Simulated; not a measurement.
This script for a convergence test of the k-point mesh of Sr₂SnN₂, space group I4/mmm with the program, Python API holds a mistake.

`kconv.py`:
```python
# -*- coding: utf-8 -*-
'''k-point test for Sr2SnN2.'''

import argparse

import dft as az
from ase import Atoms

parser = argparse.ArgumentParser(description='k-point test for Sr2SnN2.')
parser.add_argument('--ecut', type=float, required=True, help='plane-wave cutoff (eV)')
parser.add_argument('--filling', required=True, help='how the bands are filled')
args = parser.parse_args()

atoms = Atoms(
    ['Sr', 'Sr', 'Sn', 'N', 'N'],
    scaled_positions=[
        [0.16014, 0.16014, 0.0],
        [0.83986, 0.83986, 0.0],
        [0.5, 0.5, 0.0],
        [0.65247, 0.65247, 0.0],
        [0.34753, 0.34753, 0.0],
    ],
    cell=[
        [-1.92733, 1.92733, 6.89419],
        [1.92733, -1.92733, 6.89419],
        [1.92733, 1.92733, -6.89419],
    ],
    pbc=True,
)
structure = az.Crystal.from_ase(atoms)

job = (
    structure.calculation()
    .basis(args.ecut)
    .pseudopotentials('paw')
    .occupations(args.filling)
)

rows = []
for value in [(4, 4, 4), (6, 6, 6), (8, 8, 8), (10, 10, 10)]:
    data = job.kpoints(*value).run().report
    rows.append((value, data['free_energy_ev'] / len(data['lattice']['sites']), data['n_iterations'], data['n_kpoints']))

print('        mesh   F/atom (eV)    iterations      k-points')
for row in rows:
    print(f'{str(row[0]):>12s}  {row[1]:12.5f}  {row[2]:12d}  {row[3]:12d}')

# differences from the last row
for row in rows[:-1]:
    shift = 1000 * (row[1] - rows[-1][1])
    print(f'{row[0]}: {shift:+.2f} meV/atom' + ('  (within 1 meV)' if abs(shift) < 1 else ''))
```

```console
$ python kconv.py --ecut 450.0 --filling fixed
RunWarning: iter 1: σ=0 fill of 22 bands saw a band overlap (occupied 9.4760 eV > unoccupied 9.2417 eV) — on an unconverged iterate often a transient of an unconverged empty band; one that stands at the close is told there (band_overlap_at_count); if the run fails to converge, the spectrum is likely genuinely metallic [...]
RunWarning: a fill by count may have filled part of one level: at k-index 7 the highest filled band, 9.241306 eV, and the lowest empty band, 9.241306 eV, stand 2.121e-12 eV apart, within the solve's uncertainty, 3.162e-4 eV. If they are one level, whatever splits it, however little, can move the result. A smearing [...]
RunWarning: the bands overlap at the fill by count (22 filled at each k-point of a channel): the highest filled level, 9.502466 eV at k-index 12, stands 0.2612 eV over the lowest empty one, 9.241306 eV at k-index 7, so that a fill of the lowest levels lies lower and no gap is reported. A metal, or a carrier in a [...]
        mesh   F/atom (eV)    iterations      k-points
   (4, 4, 4)   -2776.53418             7            13
   (6, 6, 6)   -2776.53740             7            30
   (8, 8, 8)   -2776.53817             7            59
(10, 10, 10)   -2776.53788             7           102
(4, 4, 4): +3.70 meV/atom
(6, 6, 6): +0.48 meV/atom  (within 1 meV)
(8, 8, 8): -0.29 meV/atom  (within 1 meV)
```
(Warnings from the package without file and line, shortened, repeats left out.)

No error stopped it. What is wrong with the input all the same?

The fault: fixed occupations, though the bands overlap at this level of theory. The correction:

```diff
--- before
+++ after
@@ -11,2 +11,3 @@
 parser.add_argument('--filling', required=True, help='how the bands are filled')
+parser.add_argument('--sigma', type=float, required=True, help='smearing width (eV)')
 args = parser.parse_args()
@@ -35,3 +36,3 @@
     .pseudopotentials('paw')
-    .occupations(args.filling)
+    .occupations(args.filling, width=args.sigma)
 )
```

With that change:

```console
$ python kconv.py --ecut 450.0 --filling fermi_dirac --sigma 0.05
        mesh   F/atom (eV)    iterations      k-points
   (4, 4, 4)   -2776.53723             7            13
   (6, 6, 6)   -2776.53982             8            30
   (8, 8, 8)   -2776.53990             8            59
(10, 10, 10)   -2776.53985             8           102
(4, 4, 4): +2.62 meV/atom
(6, 6, 6): +0.03 meV/atom  (within 1 meV)
(8, 8, 8): -0.05 meV/atom  (within 1 meV)
```

Caveats:
- No functional is typed, so the default, PBE, holds.
- This cell is a computed structure, which may not be the phase found in nature.
- Shifts are counted from the finest mesh, which is itself no proven limit.
- Hardware and time: 25 s on 1 thread of Arm Neoverse V2, with other jobs on the host, peak memory 0.57 GiB.
